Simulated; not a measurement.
**MnPt3: how settings move the results**

This session on MnPt3 sets out to see how the ratio of density to wavefunction cutoff moves the results, then make a cell with atoms moved and axes strained at random.

Computed with an electronic-structure code (DFT PBEsol, scalar-relativistic, plane waves, PAW, unless a step's input says otherwise).

1 further run of the same task is left out (set aside as unsound or not needed). Runs told in other sessions of the task aren't counted.

## 1. The system as given

It takes space group Pm-3m (No. 221, cubic). The conventional cell has a = 3.897 Å, b = 3.897 Å, c = 3.897 Å, α = 90.00°, β = 90.00°, γ = 90.00°. Around Mn (site symmetry m-3m) lie 12 Pt at 2.76 Å. Pt (site symmetry 4/mmm) is surrounded by 4 Mn at 2.76 Å and 8 Pt at 2.76 Å.

Coordinates:

```
Mn Pt
1.0
     3.89700    0.00000    0.00000
     0.00000    3.89700    0.00000
     0.00000    0.00000    3.89700
Mn Pt
1 3
Direct
  0.00000 0.00000 0.00000
  0.00000 0.50000 0.50000
  0.50000 0.00000 0.50000
  0.50000 0.50000 0.00000
```

The structure comes from the Crystallography Open Database; it is used as listed.

## 2. The base run, which the others are set against

input.yaml

```yaml
crystal:
  lattice:
    - [3.897, 0.0, 0.0]
    - [0.0, 3.897, 0.0]
    - [0.0, 0.0, 3.897]
  atoms:
    - { symbol: Mn, position: [0.0, 0.0, 0.0], spin: 4.1 }
    - { symbol: Pt, position: [0.0, 0.5, 0.5], spin: 0.13 }
    - { symbol: Pt, position: [0.5, 0.0, 0.5], spin: 0.13 }
    - { symbol: Pt, position: [0.5, 0.5, 0.0], spin: 0.13 }
basis:
  ecutwfc: 420
kpoints:
  mp_grid: { grid: [12, 12, 12] }
hamiltonian:
  xc: pbesol
scf:
  occupations: { method: gaussian, width: 0.1 }
output:
  forces: true
  stress: true
  eigenvalues: true
  populations: true
magnetization:
  spin_polarized: true
```

Its results, from an earlier run: -10255.3620 eV/atom at zero smearing, pressure -4.43 GPa, largest force 0.000 eV/Å, no gap on the mesh, site moments Mn +3.73, Pt +0.15 (×3) μB, in 11 SCF cycles and 70 s.

## 3. Ratio of density to wavefunction cutoff set to 2

input.yaml

```yaml
crystal:
  lattice:
    - [3.897, 0.0, 0.0]
    - [0.0, 3.897, 0.0]
    - [0.0, 0.0, 3.897]
  atoms:
    - { symbol: Mn, position: [0.0, 0.0, 0.0], spin: 4.11 }
    - { symbol: Pt, position: [0.0, 0.5, 0.5], spin: 0.16 }
    - { symbol: Pt, position: [0.5, 0.0, 0.5], spin: 0.16 }
    - { symbol: Pt, position: [0.5, 0.5, 0.0], spin: 0.16 }
basis:
  ecutwfc: 420
  ecutrho_ratio: 2
kpoints:
  mp_grid: { grid: [12, 12, 12] }
hamiltonian:
  xc: pbesol
scf:
  occupations: { method: gaussian, width: 0.1 }
output:
  forces: true
  stress: true
  eigenvalues: true
  populations: true
magnetization:
  spin_polarized: true
```

Started as:

```
$ dft run input.yaml --threads 1 --pin off --max-ram 2560MiB --backend cpu --events-out ev --progress --plain --runs-dir out
```

The log of the run:

```text
Warning: basis.ecutrho_ratio = 2 (ecutrho = 840 eV) is below the records' recommended 1680 eV
settings of this run that can trade accuracy for cost: basis.ecutrho_ratio < 4. Do not mix this run's numbers with those of runs without the same settings; the input reference describes each key
Warning: RAYON_NUM_THREADS=1 ignored (pool sized by the plan → 1); use --threads N
Engine: dft, x86_64-unknown-linux-gnu
Pseudopotentials: kind: paw
Pseudopotential: Mn, paw, valence charge 15, recommended cutoff 420 eV (normal), Mn.paw
Pseudopotential: Pt, paw, valence charge 18, recommended cutoff 420 eV (normal), Pt.paw
Functional definition: PBEsol
  exchange = pbesol_x
  correlation = pbesol_c
Crystal: 4 atoms, lattice volume = 59.182 Å³
Basis set: ecut = 420 eV, 1189 PW (Γ), exchange–correlation on 48×48×48 points (8 copies of the dense FFT grid, shifted against one another)
Bands: 45, of which v1, the nominal top of the filled ones, is band 35 counted from 1 (34 counted from 0)
Symmetry: 48 space group operations
Space group: Pm-3m (ITA 221), of the structure as read, at distance tolerance 3.9e-5 Å
Magnetic group: BNS 221.92 (UNI 1594), of the structure as read, at distance tolerance 3.9e-5 Å
k-points: 84 of 1728
Non-local potential: Mn, projectors of the file, l = 0: 3, l = 1: 2, l = 2: 3, l = 3: 1
Non-local potential: Pt, projectors of the file, l = 0: 3, l = 1: 2, l = 2: 2, l = 3: 1
PAW form: soft (Blöchl's): semilocal exchange-correlation on the pseudo side does not see the compensation charge
PAW frozen core: Mn, regenerated for the run's functional, and the local potential with it (the file was generated under x = pbe(κ = 0.804, μ = 0.2195149727645171), c = pbe(β = 0.06672455060314922))
PAW frozen core: Pt, regenerated for the run's functional, and the local potential with it (the file was generated under x = pbe(κ = 0.804, μ = 0.2195149727645171), c = pbe(β = 0.06672455060314922))
PAW one-centre angular grid: Mn, 590 points (default); XC on 64 Gauss nodes
PAW one-centre angular grid: Pt, 590 points (default); XC on 64 Gauss nodes
Initial density: superposition of atomic densities (chi_scale 0.1, normalization cell, long waves kept (reshape's long-wave potential 0.00 eV rms))
Starting moments: Σ|m| = 4.59 μB on 4 of 4 sites
Initial wavefunctions: pseudopotential atomic-orbital guess
Functional: x = pbesol(κ = 0.804, μ = 0.12345679012345678), c = pbesol(β = 0.046)
SCF iter   1: F=—  HF=-41022.812811 eV  |F-HF|=—  |Δ(HF+E_count)|=         —  Δρ=7.91e-2 (↑7.10e-2 ↓7.91e-2)  dr2=1.87e1  dr2_m=4.20e-2  M=4.293 μB ∫|m|=4.376 μB  β_m=0.30  ethr=3.10e-3  ⟨swp⟩=5.6  Hψ=24639  notcnv=0  defer=113
Mixer restart at iter 1: flushing history
preconditioner: auto → Kerker (q_TF=auto, 2.799 Å⁻¹)  [metal: Δε(μ)=0.015 eV  Ē_g=9.238 eV  σ=0.100 eV  W_gap=0.08  n_scr=26 (ndim 8)  ℏωp=29.4 eV  f_vac=0.000  D(μ)=2.71/eV (n_scr^D=26)]
spin=Collinear: Kerker preconditioning applied to the charge; magnetization (m = ρ↑ − ρ↓) channel mixes plain (no charge-response kernel on spin).
SCF iter   2: F=—  HF=-41022.542730 eV  |F-HF|=—  |Δ(HF+E_count)|=   2.70e-1  Δρ=5.14e-2 (↑4.07e-2 ↓5.14e-2)  dr2=8.05e0  dr2_m=2.10e-2  M=4.253 μB ∫|m|=4.366 μB  β_m=0.51  ethr=3.10e-3  ⟨swp⟩=2.4  Hψ=13051  notcnv=0  defer=618
SCF iter   3: F=—  HF=-41021.521177 eV  |F-HF|=—  |Δ(HF+E_count)|=    1.02e0  Δρ=1.23e-2 (↑1.18e-2 ↓1.23e-2)  dr2=6.96e-1  dr2_m=1.29e-3  M=4.242 μB ∫|m|=4.415 μB  β_m=0.57  ethr=3.10e-3  ⟨swp⟩=2.6  Hψ=13185  notcnv=0  defer=618
SCF iter   4: F=—  HF=-41021.326954 eV  |F-HF|=—  |Δ(HF+E_count)|=   1.94e-1  Δρ=9.17e-3 (↑8.64e-3 ↓9.17e-3)  dr2=1.15e-1  dr2_m=9.87e-4  M=4.220 μB ∫|m|=4.413 μB  β_m=0.77  ethr=1.01e-3  ⟨swp⟩=2.1  Hψ=10089  notcnv=1  defer=624
SCF iter   5: F=—  HF=-41021.443499 eV  |F-HF|=—  |Δ(HF+E_count)|=   1.17e-1  Δρ=5.39e-3 (↑2.03e-3 ↓5.39e-3)  dr2=2.68e-2  dr2_m=2.12e-3  M=4.201 μB ∫|m|=4.401 μB  β_m=0.89  ethr=1.67e-4  ⟨swp⟩=2.0  Hψ=12396  notcnv=0  defer=624
SCF iter   6: F=—  HF=-41021.456367 eV  |F-HF|=—  |Δ(HF+E_count)|=   1.29e-2  Δρ=2.19e-3 (↑2.19e-3 ↓4.83e-4)  dr2=2.71e-3  dr2_m=4.79e-4  M=4.198 μB ∫|m|=4.404 μB  β_m=0.94  ethr=3.88e-5  ⟨swp⟩=2.0  Hψ=14009  notcnv=0  defer=625
SCF iter   7: F=—  HF=-41021.456039 eV  |F-HF|=—  |Δ(HF+E_count)|=   3.28e-4  Δρ=3.80e-4 (↑3.80e-4 ↓3.18e-4)  dr2=2.46e-4  dr2_m=1.54e-6  M=4.195 μB ∫|m|=4.402 μB  β_m=0.91  ethr=3.93e-6  ⟨swp⟩=2.0  Hψ=9776  notcnv=0  defer=623
SCF iter   8: F=—  HF=-41021.455980 eV  |F-HF|=—  |Δ(HF+E_count)|=   5.86e-5  Δρ=9.01e-5 (↑5.01e-5 ↓9.01e-5)  dr2=9.61e-6  dr2_m=1.29e-6  M=4.194 μB ∫|m|=4.400 μB  β_m=0.96  ethr=3.57e-7  ⟨swp⟩=2.0  Hψ=10215  notcnv=0  defer=623
SCF iter   9: F=—  HF=-41021.455974 eV  |F-HF|=—  |Δ(HF+E_count)|=   5.72e-6  Δρ=4.54e-5 (↑4.54e-5 ↓2.42e-5)  dr2=4.22e-7  dr2_m=6.00e-7  M=4.194 μB ∫|m|=4.400 μB  β_m=0.92  ethr=1.39e-8  ⟨swp⟩=2.0  Hψ=10304  notcnv=0  defer=623
SCF iter  10: F=—  HF=-41021.455974 eV  |F-HF|=—  |Δ(HF+E_count)|=   1.08e-7  Δρ=6.96e-6 (↑6.96e-6 ↓3.55e-6)  dr2=5.87e-8  dr2_m=5.56e-9  M=4.194 μB ∫|m|=4.400 μB  β_m=0.96  ethr=6.11e-10  ⟨swp⟩=2.0  Hψ=10648  notcnv=0  defer=623
SCF iter  11: F=-41021.455974 eV  HF=-41021.455974 eV  |F-HF|=4.19e-8  |Δ(HF+E_count)|=   3.28e-9  Δρ=4.27e-6 (↑4.27e-6 ↓3.67e-6)  dr2=4.40e-8  dr2_m=2.99e-10  M=4.194 μB ∫|m|=4.400 μB  ethr=8.51e-11  ⟨swp⟩=8.1  Hψ=32073  notcnv=0
SCF 1 converged in 11 iterations: F = -41021.455974 eV  dr2 = 4.40e-8
SCF converged after 11 iterations
Magnetization: 4.1936 μB (36.5968 up, 32.4032 down)
Absolute magnetization: 4.4021 μB (∫|ρ↑−ρ↓|, with the PAW one-centre terms)
Spin contamination: 0.2154 ħ² per cell (⟨S²⟩ above its minimum at these occupations)
Per-site moments (μB) at R_I (Å): [(3.7346090832731984, 1.1366829895921402), (0.14511275236335935, 1.1366829895921402), (0.1451127523633596, 1.1366829895921402), (0.1451127523633594, 1.1366829895921402)]
Free energy (F): -41021.455974 eV
Harris-Foulkes:  -41021.455974 eV  (|F-HF|=4.19e-8)
Internal energy: -41021.440524 eV  (E = F + TS)
E sigma→0 (E₀):  -41021.448249 eV
Entropy (-TS):   -0.015450 eV (-3.862 meV/atom)
Fermi energy:    21.340753 eV
--- Per-component energies (eV) ---
  E_band       = -636.671594
  E_kinetic    = 2215.034979
  E_local      = -6253.639858  (includes V_loc(G=0)·N_el)
  E_nonlocal   = 855.636899
  E_hartree    = 2386.717703
  E_xc         = -893.668134
  E_vxc        = -1051.994158  (∫ρ·V_xc dr)
  E_paw        = -29222.222721  (= ΣΔE_a)
  E_vpaw       = -1175.148192  (= ΣTr[D̂ρ^β])
  E_aug_tail   = 0.001828  (compensation charges beyond the density's cutoff)
  E_ewald      = -10110.331814
  E_core_change = 1.030594  (= ΣΔE_core)
  E_smearing   = -0.015450  (= −TS)
  E_closure    = -0.000000  (closes the sum)
  Σ components = -41021.455974   (vs F -41021.455974, Δ=0.00e0)
--- Forces (eV/Å), atoms counted from 1 ---
  atom   1  Mn    -0.00000000     0.00000000     0.00000000
  atom   2  Pt     0.00000000     0.00000000     0.00000000
  atom   3  Pt     0.00000000     0.00000000    -0.00000000
  atom   4  Pt     0.00000000     0.00000000     0.00000000
  max |Σ_I F_I| component: 3.23e-25 eV/Å
--- Stress (GPa, compression-positive) ---
       -4.414928       0.000000       0.000000
        0.000000      -4.414928       0.000000
        0.000000       0.000000      -4.414928
  P = ⅓ Tr σ = -4.4149 GPa (-44.149 kbar)
--- Band table (eV; the first three rows and the last of 168) ---
  k-point 0 ↑: bands = ["-77.2110", "-77.1746", "-77.1746", "-59.3588", "-31.5693", "-31.5693", "-31.5693", "-31.3294", "-31.3294", "-31.3294", "-31.2271", "-31.2271", "-31.2271", "-28.2183", "-28.2183", "-28.2183", "11.4913", "14.3213", "14.9350", "14.9350", "15.1433", "15.1433", "15.1433", "17.9897", "17.9897", "17.9897", "19.7562", "19.7562", "20.9776", "20.9776", "21.1797", "21.1797", "21.1797", "21.4557", "21.9173", "21.9173", "21.9173", "23.0447", "23.0447", "23.0447", "29.7177", "29.7177", "31.4837", "32.3179", "32.3179"]
  k-point 1 ↑: bands = ["-77.2105", "-77.1752", "-77.1746", "-59.3588", "-31.5660", "-31.5660", "-31.5637", "-31.3303", "-31.3303", "-31.3296", "-31.2331", "-31.2295", "-31.2295", "-28.2188", "-28.2185", "-28.2185", "11.5821", "14.3803", "14.9625", "15.0075", "15.1766", "15.1967", "15.1967", "17.9369", "18.0264", "18.0264", "19.7024", "19.7755", "20.8896", "20.8896", "20.8908", "20.9433", "21.1787", "21.3749", "21.5579", "21.5579", "21.9175", "22.6037", "23.6468", "23.6468", "29.6619", "29.9012", "31.5930", "32.3743", "32.3743"]
  k-point 2 ↑: bands = ["-77.2089", "-77.1768", "-77.1746", "-59.3588", "-31.5566", "-31.5566", "-31.5474", "-31.3332", "-31.3332", "-31.3303", "-31.2506", "-31.2359", "-31.2359", "-28.2202", "-28.2190", "-28.2190", "11.8499", "14.5479", "15.0364", "15.2184", "15.2743", "15.3562", "15.3562", "17.7867", "18.1342", "18.1342", "19.5449", "19.8321", "20.1514", "20.1514", "20.6462", "20.8181", "21.1581", "21.1581", "21.1651", "21.1762", "21.5847", "21.9181", "24.6666", "24.6666", "29.5074", "29.8141", "32.2898", "32.2898", "32.5672"]
  k-point 83 ↓: bands = ["-77.0888", "-77.0888", "-77.0888", "-55.3232", "-31.5954", "-31.3854", "-31.3854", "-31.3854", "-31.1602", "-31.1602", "-31.0910", "-31.0910", "-31.0910", "-24.2622", "-24.2622", "-24.2622", "14.6496", "14.6496", "14.6496", "14.8361", "17.5529", "17.5529", "17.5529", "18.5682", "18.5682", "18.5682", "19.3289", "19.3289", "20.8951", "20.9782", "20.9782", "20.9782", "21.5937", "21.5937", "21.5937", "23.2940", "23.2940", "23.2940", "23.6860", "23.6860", "27.2944", "27.2944", "27.2944", "29.6524", "36.1003"]
--- Löwdin populations: 4 sites ---
  site symbol       q [e]    m [muB]
     0     Mn     14.4669     3.8384
     1     Pt     17.9534     0.1382
     2     Pt     17.9534     0.1382
     3     Pt     17.9534     0.1382
  spilling = 0.009753 (of n_electrons = 69.000000)
settings of this run that can trade accuracy for cost: basis.ecutrho_ratio < 4. Do not mix this run's numbers with those of runs without the same settings; the input reference describes each key
```

Wall time 97 s (1 thread of Intel Xeon at 2.50GHz (Skylake/Cascade Lake), shared host); peak memory 0.64 GiB.

Read-out: -10255.3621 eV/atom at zero smearing, pressure -4.41 GPa and no gap on the mesh. Site moments in spheres: Mn +3.73, Pt +0.15 (×3) μB; cell moment 4.19 μB. 

[end of part 1 of 3]
